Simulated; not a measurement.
# Cl− with CH3NO: structure and interaction energy

How do Cl− and CH3NO sit together, how strongly do they interact, and which methods get it right?

Method: PBE0-D4 structure, single points in def2-TZVPPD; program: unnamed code, Gaussian basis.

Levels: PBE-D4, revPBE-D4, BLYP-D4, r2SCAN-D4, B97M-V, PBE0-D4, B3LYP-D4, HSE06-D4, wB97X-V, wB97M-V, B2PLYP, Hartree-Fock, MP2, CCSD, CCSD(T). The reference is CCSD(T) extrapolated to the basis limit.

Correlated methods freeze the cores. B3LYP uses VWN-RPA correlation. B2PLYP carries no dispersion term here.

163 further runs of the same task are left out: 163 set aside as unsound or not needed. Runs told in other sessions of the task aren't counted.

## Step 1: The starting structure

The pair, from a GFN2-xTB docking trial: 7 atoms, charge -1, spin multiplicity 1.

Atoms are counted from 1 here; the program's logs count them from 0.

Bond lengths: N2–C3 1.321 Å, N2–H5 1.008 Å, N2–H6 1.042 Å, C3–O4 1.219 Å, C3–H7 1.108 Å. Angles: C3–N2–H5 117.8°, C3–N2–H6 124.5°, H5–N2–H6 117.0°, N2–C3–O4 126.6°, N2–C3–H7 112.3°, O4–C3–H7 121.2°.

As a file:

```
Cl    0.33520   -2.91690    0.11410
N     0.15970    0.03200    0.43190
C    -0.22250    0.93170   -0.45720
O    -0.42870    2.11550   -0.25030
H     0.25330    0.32820    1.39080
H     0.23690   -0.98930    0.24220
H    -0.33390    0.49880   -1.47140
```

Atoms 1 to 1 are fragment A (Cl−), the rest fragment B (CH3NO).

## Step 2: A first relaxation in a small basis

pre/in.yaml reads:

```yaml
crystal:
  periodic: [false, false, false]
  atoms:
    - {symbol: Cl, position_ang: [0.335200, -2.916900, 0.114100]}
    - {symbol: N, position_ang: [0.159700, 0.032000, 0.431900]}
    - {symbol: C, position_ang: [-0.222500, 0.931700, -0.457200]}
    - {symbol: O, position_ang: [-0.428700, 2.115500, -0.250300]}
    - {symbol: H, position_ang: [0.253300, 0.328200, 1.390800]}
    - {symbol: H, position_ang: [0.236900, -0.989300, 0.242200]}
    - {symbol: H, position_ang: [-0.333900, 0.498800, -1.471400]}
basis:
  gaussian: {orbitals: def2-SVPD}
total_charge: -1
hamiltonian: {xc: pbe, dispersion: d4}
relax: {f_tol: 0.03, max_steps: 250}
```

The run is started by

```bash
> dft run in.yaml --threads 4 --pin off --events-out ev --progress --plain --max-ram 9574MiB
```

What it wrote, cut to the lines that bear on the results:

```text
Functional definition: PBE
  name "PBE"
  cite "Perdew, Burke & Ernzerhof, Phys. Rev. Lett. 77, 3865 (1996) doi:10.1103/PhysRevLett.77.3865"
  parent pbe
[...]
997 factors; their error is unknown
[...]
mean field -17131.66617461 eV, -629.5771196564 hartree, gradient 7.0e-5 eV, S^2 0.000000; 0 other end points of the search recorded, 0 dependent functions left out
[...]
reference -17131.66621766 eV, -629.5771212386 hartree; 21, 21 occupied and 93, 93 virtual orbitals, 997 factors
relax step   1: F+E_penalty+E_count = -17131.77512963 eV  Δ(F+E_penalty+E_count) = +0.000e0 eV  max|allowed force component| = 1.971e0 eV/Å  Δτ_max = 0.0000 Å  (28 SCF iters, accepted)
[...]
Total energy: -17131.85263403 eV, -629.5839719139 hartree
Atom 0 at     0.397324    -2.993630     0.029450 Å, force     0.001656    -0.003164    -0.001505 eV/Å
Atom 1 at     0.103382     0.043554     0.480732 Å, force    -0.000421     0.008749     0.012847 eV/Å
Atom 2 at    -0.224374     0.942660    -0.460481 Å, force     0.000434    -0.014636    -0.006177 eV/Å
Atom 3 at    -0.360622     2.167543    -0.303684 Å, force     0.001478     0.006895     0.000695 eV/Å
Atom 4 at     0.258205     0.381279     1.430932 Å, force    -0.000593    -0.006897    -0.007477 eV/Å
Atom 5 at     0.198892    -0.998996     0.286966 Å, force    -0.001584     0.007451    -0.000032 eV/Å
Atom 6 at    -0.372807     0.457590    -1.463814 Å, force    -0.000970     0.001602     0.001648 eV/Å
Dipole moment:    -0.074676     0.812926     0.133661 e Å
```

It took 7.5 s on 4 threads of Arm Neoverse V1, shared host.

The steps of the relaxation: (the energy doesn't fall at every step)

```tsv
step	energy from step 1 (eV)	largest force component (eV/Å)
1	0.0000	1.9709
2	-0.0706	0.2748
3	-0.0690	0.4074
4	-0.0750	0.0839
5	-0.0755	0.1106
6	-0.0767	0.0585
7	-0.0775	0.0146
```

Close pairs (by a distance rule), those that changed most:

```tsv
bond	before (Å)	after (Å)	change (Å)
C3–O4	1.219	1.242	+0.023
N2–H6	1.042	1.065	+0.023
N2–C3	1.321	1.342	+0.021
C3–H7	1.108	1.124	+0.016
N2–H5	1.008	1.020	+0.012
```

## Step 3: Relaxation at PBE0-D4

relax/in.yaml reads:

```yaml
crystal:
  periodic: [false, false, false]
  atoms:
    - {symbol: Cl, position_ang: [0.397324, -2.993630, 0.029450]}
    - {symbol: N, position_ang: [0.103382, 0.043554, 0.480732]}
    - {symbol: C, position_ang: [-0.224374, 0.942660, -0.460481]}
    - {symbol: O, position_ang: [-0.360622, 2.167543, -0.303684]}
    - {symbol: H, position_ang: [0.258205, 0.381279, 1.430932]}
    - {symbol: H, position_ang: [0.198892, -0.998996, 0.286966]}
    - {symbol: H, position_ang: [-0.372807, 0.457590, -1.463814]}
basis:
  gaussian: {orbitals: def2-TZVPD}
total_charge: -1
hamiltonian: {xc: pbe0, dispersion: d4}
relax: {f_tol: 0.005, max_steps: 200}
```

The run is started by

```bash
> dft run in.yaml --threads 4 --pin off --events-out ev --progress --plain --max-ram 9574MiB
```

What it wrote, cut to the lines that bear on the results:

```text
Functional definition: PBE0
  name "PBE0"
  cite "Adamo & Barone, J. Chem. Phys. 110, 6158 (1999) doi:10.1063/1.478522"
[... 2 set-up lines as earlier in the session ...]
[...]
998 factors; their error is unknown
[...]
mean field -17141.60761007 eV, -629.9424606712 hartree, gradient 5.3e-5 eV, S^2 0.000000; 0 other end points of the search recorded, 0 dependent functions left out
[...]
Atom 3 at    -0.353787     2.134180    -0.325953 Å, force     0.000069    -0.001365    -0.000463 eV/Å
Atom 4 at     0.254667     0.407429     1.428854 Å, force     0.000103     0.000524     0.000480 eV/Å
Atom 5 at     0.196242    -0.968313     0.312867 Å, force    -0.000011     0.000060     0.000597 eV/Å
Atom 6 at    -0.365794     0.425915    -1.432005 Å, force     0.000063    -0.000168     0.000260 eV/Å
Dipole moment:    -0.079949     0.856312     0.154895 e Å
```

Wall time 22 s (4 threads of Arm Neoverse V1, shared host).

The steps of the relaxation:

```tsv
step	energy from step 1 (eV)	largest force component (eV/Å)
1	0.0000	1.3254
2	-0.0303	0.2542
3	-0.0334	0.0941
4	-0.0337	0.0562
5	-0.0338	0.0545
6	-0.0339	0.0253
7	-0.0339	0.0700
8	-0.0339	0.0101
9	-0.0340	0.0076
10	-0.0340	0.0021
```

Close pairs (by a distance rule), those that changed most:

```tsv
bond	before (Å)	after (Å)	change (Å)
N2–H6	1.065	1.044	-0.021
C3–H7	1.124	1.106	-0.018
C3–O4	1.242	1.225	-0.017
N2–C3	1.342	1.329	-0.014
N2–H5	1.020	1.007	-0.013
```

The shortest distance between the fragments is Cl1–H6, 2.05 Å.

Counterpoise needs three runs a level at this geometry: the pair (ab), and each fragment in the basis of the whole pair, with ghost atoms in place of the other (a, b).

## Step 4: wB97X-V/def2-TZVPPD

ab/in.yaml reads:

```yaml
crystal:
  periodic: [false, false, false]
  atoms:
    - {symbol: Cl, position_ang: [0.388567, -2.976643, -0.027707]}
    - {symbol: N, position_ang: [0.100725, 0.054578, 0.498575]}
    - {symbol: C, position_ang: [-0.220620, 0.922853, -0.454529]}
    - {symbol: O, position_ang: [-0.353787, 2.134180, -0.325953]}
    - {symbol: H, position_ang: [0.254667, 0.407429, 1.428854]}
    - {symbol: H, position_ang: [0.196242, -0.968313, 0.312867]}
    - {symbol: H, position_ang: [-0.365794, 0.425915, -1.432005]}
basis:
  gaussian: {orbitals: "def2-TZVPPD.json"}
total_charge: -1
hamiltonian: {xc: {name: wB97X-V}}
```

a/in.yaml reads:

```yaml
crystal:
  periodic: [false, false, false]
  atoms:
    - {symbol: Cl, position_ang: [0.388567, -2.976643, -0.027707]}
basis:
  gaussian:
    orbitals: "def2-TZVPPD.json"
    ghost_atoms:
      - {symbol: N, position_ang: [0.100725, 0.054578, 0.498575]}
      - {symbol: C, position_ang: [-0.220620, 0.922853, -0.454529]}
      - {symbol: O, position_ang: [-0.353787, 2.134180, -0.325953]}
      - {symbol: H, position_ang: [0.254667, 0.407429, 1.428854]}
      - {symbol: H, position_ang: [0.196242, -0.968313, 0.312867]}
      - {symbol: H, position_ang: [-0.365794, 0.425915, -1.432005]}
total_charge: -1
hamiltonian: {xc: {name: wB97X-V}}
```

b/in.yaml reads:

```yaml
crystal:
  periodic: [false, false, false]
  atoms:
    - {symbol: N, position_ang: [0.100725, 0.054578, 0.498575]}
    - {symbol: C, position_ang: [-0.220620, 0.922853, -0.454529]}
    - {symbol: O, position_ang: [-0.353787, 2.134180, -0.325953]}
    - {symbol: H, position_ang: [0.254667, 0.407429, 1.428854]}
    - {symbol: H, position_ang: [0.196242, -0.968313, 0.312867]}
    - {symbol: H, position_ang: [-0.365794, 0.425915, -1.432005]}
basis:
  gaussian:
    orbitals: "def2-TZVPPD.json"
    ghost_atoms:
      - {symbol: Cl, position_ang: [0.388567, -2.976643, -0.027707]}
hamiltonian: {xc: {name: wB97X-V}}
```

The basis file named in the input lies beside it (Basis Set Exchange, JSON).

Each run has its own folder and the same command.

The run is started by

```bash
> dft run in.yaml --threads 4 --pin off --events-out ev --progress --plain --max-ram 9574MiB
```

ab printed, cut to the lines that bear on the results:

```text
Functional definition: wB97X-V
  name "wB97X-V"
  cite "Mardirossian & Head-Gordon, Phys. Chem. Chem. Phys. 16, 9904 (2014) doi:10.1039/C3CP54374A"
  cite "Becke, J. Chem. Phys. 107, 8554 (1997) doi:10.1063/1.475007"
  cite "Vydrov & Van Voorhis, J. Chem. Phys. 133, 244103 (2010) doi:10.1063/1.3521275"
[...]
      + integral(e_c_pw_opposite_spin*poly(b97_u_opposite, cos0, cos1)) + vv10(b, c)
1041 factors; their error is unknown
274 factors; integrals over basis functions are off by at most 4.5e-5 eV
[...]
mean field -17147.56655097 eV, -630.1614477100 hartree, gradient 1.2e-5 eV, S^2 0.000000; 0 other end points of the search recorded, 0 dependent functions left out
reference -17147.56654818 eV, -630.1614476076 hartree; 21, 21 occupied and 195, 195 virtual orbitals, 1041 factors
Total energy: -17147.56654818 eV, -630.1614476076 hartree
```

Log of a, cut to the lines that bear on the results:

```text
[... 5 set-up lines as earlier in the session ...]
[...]
      + integral(e_c_pw_opposite_spin*poly(b97_u_opposite, cos0, cos1)) + vv10(b, c)
998 factors; their error is unknown
268 factors; integrals over basis functions are off by at most 4.5e-5 eV
[...]
mean field -12523.02986789 eV, -460.2128592305 hartree, gradient 8.3e-5 eV, S^2 0.000000; 0 other end points of the search recorded, 0 dependent functions left out
reference -12523.02986548 eV, -460.2128591417 hartree; 9, 9 occupied and 207, 207 virtual orbitals, 998 factors
Total energy: -12523.02986548 eV, -460.2128591417 hartree
```

Output in b, cut to the lines that bear on the results:

```text
[... 5 set-up lines as earlier in the session ...]
[...]
      + integral(e_c_pw_opposite_spin*poly(b97_u_opposite, cos0, cos1)) + vv10(b, c)
1037 factors; their error is unknown
267 factors; integrals over basis functions are off by at most 4.6e-5 eV
[...]
mean field -4623.50970660 eV, -169.9108477901 hartree, gradient 5.6e-5 eV, S^2 0.000000; 0 other end points of the search recorded, 0 dependent functions left out
reference -4623.50970415 eV, -169.9108477000 hartree; 12, 12 occupied and 204, 204 virtual orbitals, 1037 factors
Total energy: -4623.50970415 eV, -169.9108477000 hartree
```

Times: 4.6 s (ab), 3.2 s (a), 3.5 s (b) on 4 threads of Arm Neoverse V1, shared host; peak memory 0.6 GiB.

E(ab) − E(a) − E(b) = -99.09 kJ/mol.

## Step 5: wB97M-V/def2-TZVPPD

The same edit goes into each in.yaml of step 4 (ab, a, b):

```diff
-hamiltonian: {xc: {name: wB97X-V}}
+hamiltonian: {xc: {name: wB97M-V}}
```

One command serves all of them, each in its own folder.

The run is started by

```bash
> dft run in.yaml --threads 4 --pin off --events-out ev --progress --plain --max-ram 9574MiB
```

ab printed, cut to the lines that bear on the results:

```text
Functional definition: wB97M-V
  name "wB97M-V"
  cite "Mardirossian & Head-Gordon, J. Chem. Phys. 144, 214110 (2016) doi:10.1063/1.4952647"
[... 2 set-up lines as earlier in the session ...]
  # Of w^i u^j: cxij and so on, Table III.
[...]
  gx(w, u) = 1 - cx + cx01*u + cx10*w
[...]
      + integral(e_c_pw_mod_opposite_spin*gos(b97_w_opposite, b97_u_opposite)) + vv10(b, c)
1041 factors; their error is unknown
274 factors; integrals over basis functions are off by at most 4.5e-5 eV
[...]
mean field -17148.76764319 eV, -630.2055870352 hartree, gradient 6.5e-5 eV, S^2 0.000000; 0 other end points of the search recorded, 0 dependent functions left out
reference -17148.76771052 eV, -630.2055895093 hartree; 21, 21 occupied and 195, 195 virtual orbitals, 1041 factors
Total energy: -17148.76771052 eV, -630.2055895093 hartree
```

a printed, cut to the lines that bear on the results:

```text
[... 5 set-up lines as earlier in the session ...]
  # Of w^i u^j: cxij and so on, Table III.
[...]
  gx(w, u) = 1 - cx + cx01*u + cx10*w
[...]
      + integral(e_c_pw_mod_opposite_spin*gos(b97_w_opposite, b97_u_opposite)) + vv10(b, c)
998 factors; their error is unknown
268 factors; integrals over basis functions are off by at most 4.5e-5 eV
[...]
mean field -12524.31076727 eV, -460.2599314143 hartree, gradient 2.5e-5 eV, S^2 0.000000; 0 other end points of the search recorded, 0 dependent functions left out
reference -12524.31082747 eV, -460.2599336269 hartree; 9, 9 occupied and 207, 207 virtual orbitals, 998 factors
Total energy: -12524.31082747 eV, -460.2599336269 hartree
```

Log of b, cut to the lines that bear on the results:

```text
[... 5 set-up lines as earlier in the session ...]
  # Of w^i u^j: cxij and so on, Table III.
[...]
  gx(w, u) = 1 - cx + cx01*u + cx10*w
[...]
      + integral(e_c_pw_mod_opposite_spin*gos(b97_w_opposite, b97_u_opposite)) + vv10(b, c)
1037 factors; their error is unknown
267 factors; integrals over basis functions are off by at most 4.6e-5 eV
[...]
mean field -4623.43678925 eV, -169.9081681269 hartree, gradient 5.1e-5 eV, S^2 0.000000; 0 other end points of the search recorded, 0 dependent functions left out
reference -4623.43685299 eV, -169.9081704692 hartree; 12, 12 occupied and 204, 204 virtual orbitals, 1037 factors
Total energy: -4623.43685299 eV, -169.9081704692 hartree
```

They took 5.5 s (ab), 3.3 s (a), 3.8 s (b) on 4 threads of Arm Neoverse V1, shared host; peak memory 0.62 GiB.

E(ab) − E(a) − E(b) = -98.42 kJ/mol.

## Step 6: B2PLYP/def2-TZVPPD

Each input of step 5 (ab, a, b) changes in the same lines:

```diff
-hamiltonian: {xc: {name: wB97M-V}}
+hamiltonian: {xc: {name: B2PLYP}}
```

Each run has its own folder and the same command.

The run is started by

```bash
> dft run in.yaml --threads 4 --pin off --events-out ev --progress --plain --max-ram 9574MiB
```

Output in ab, cut to the lines that bear on the results:

```text
Functional definition: B2PLYP
  name "B2PLYP"
  cite "Grimme, J. Chem. Phys. 124, 034108 (2006) doi:10.1063/1.2148954"
  cite "Becke, Phys. Rev. A 38, 3098 (1988) doi:10.1103/PhysRevA.38.3098"
  cite "Lee, Yang & Parr, Phys. Rev. B 37, 785 (1988) doi:10.1103/PhysRevB.37.785"
[...]
1277 factors; integrals over basis functions are off by at most 8.7e-4 eV
[...]
mean field -17136.85212557 eV, -629.7676998392 hartree, gradient 2.3e-6 eV, S^2 0.000000; 0 other end points of the search recorded, 0 dependent functions left out
8 core orbitals not correlated: weight in the atoms' cores, before any rotation towards them, 1.000 or more for the frozen orbitals, at most 0.000 for the correlated occupied ones
reference -17136.85229727 eV, -629.7677061490 hartree; 13, 13 occupied and 195, 195 virtual orbitals, 1277 factors
second order -27.06307771 eV of doubles, -0.00000000 eV of singles
Total energy: -17144.15932825 eV, -630.0362345847 hartree
```

a printed, cut to the lines that bear on the results:

```text
[... 5 set-up lines as earlier in the session ...]
[...]
1284 factors; integrals over basis functions are off by at most 8.4e-4 eV
[...]
mean field -12519.61419836 eV, -460.0873356904 hartree, gradient 7.0e-6 eV, S^2 0.000000; 0 other end points of the search recorded, 0 dependent functions left out
5 core orbitals not correlated: weight in the atoms' cores, before any rotation towards them, 1.000 or more for the frozen orbitals, at most 0.000 for the correlated occupied ones
reference -12519.61433391 eV, -460.0873406720 hartree; 4, 4 occupied and 207, 207 virtual orbitals, 1284 factors
second order -6.79294046 eV of doubles, -0.00000000 eV of singles
Total energy: -12521.44842784 eV, -460.1547423805 hartree
```

Log of b, cut to the lines that bear on the results:

```text
[... 5 set-up lines as earlier in the session ...]
[...]
1278 factors; integrals over basis functions are off by at most 8.7e-4 eV
[...]
mean field -4616.29464438 eV, -169.6456991441 hartree, gradient 9.7e-6 eV, S^2 0.000000; 0 other end points of the search recorded, 0 dependent functions left out
3 core orbitals not correlated: weight in the atoms' cores, before any rotation towards them, 1.000 or more for the frozen orbitals, at most 0.000 for the correlated occupied ones
reference -4616.29479761 eV, -169.6457047750 hartree; 9, 9 occupied and 204, 204 virtual orbitals, 1278 factors
second order -20.10843715 eV of doubles, -0.00000000 eV of singles
Total energy: -4621.72407564 eV, -169.8452270625 hartree
```

They took 3.3 s (ab), 2.1 s (a), 2.5 s (b) on 4 threads of Arm Neoverse V1, shared host; peak memory 0.49 GiB.

E(ab) − E(a) − E(b) = -95.21 kJ/mol.

(Part 1 of 3 ends here.)
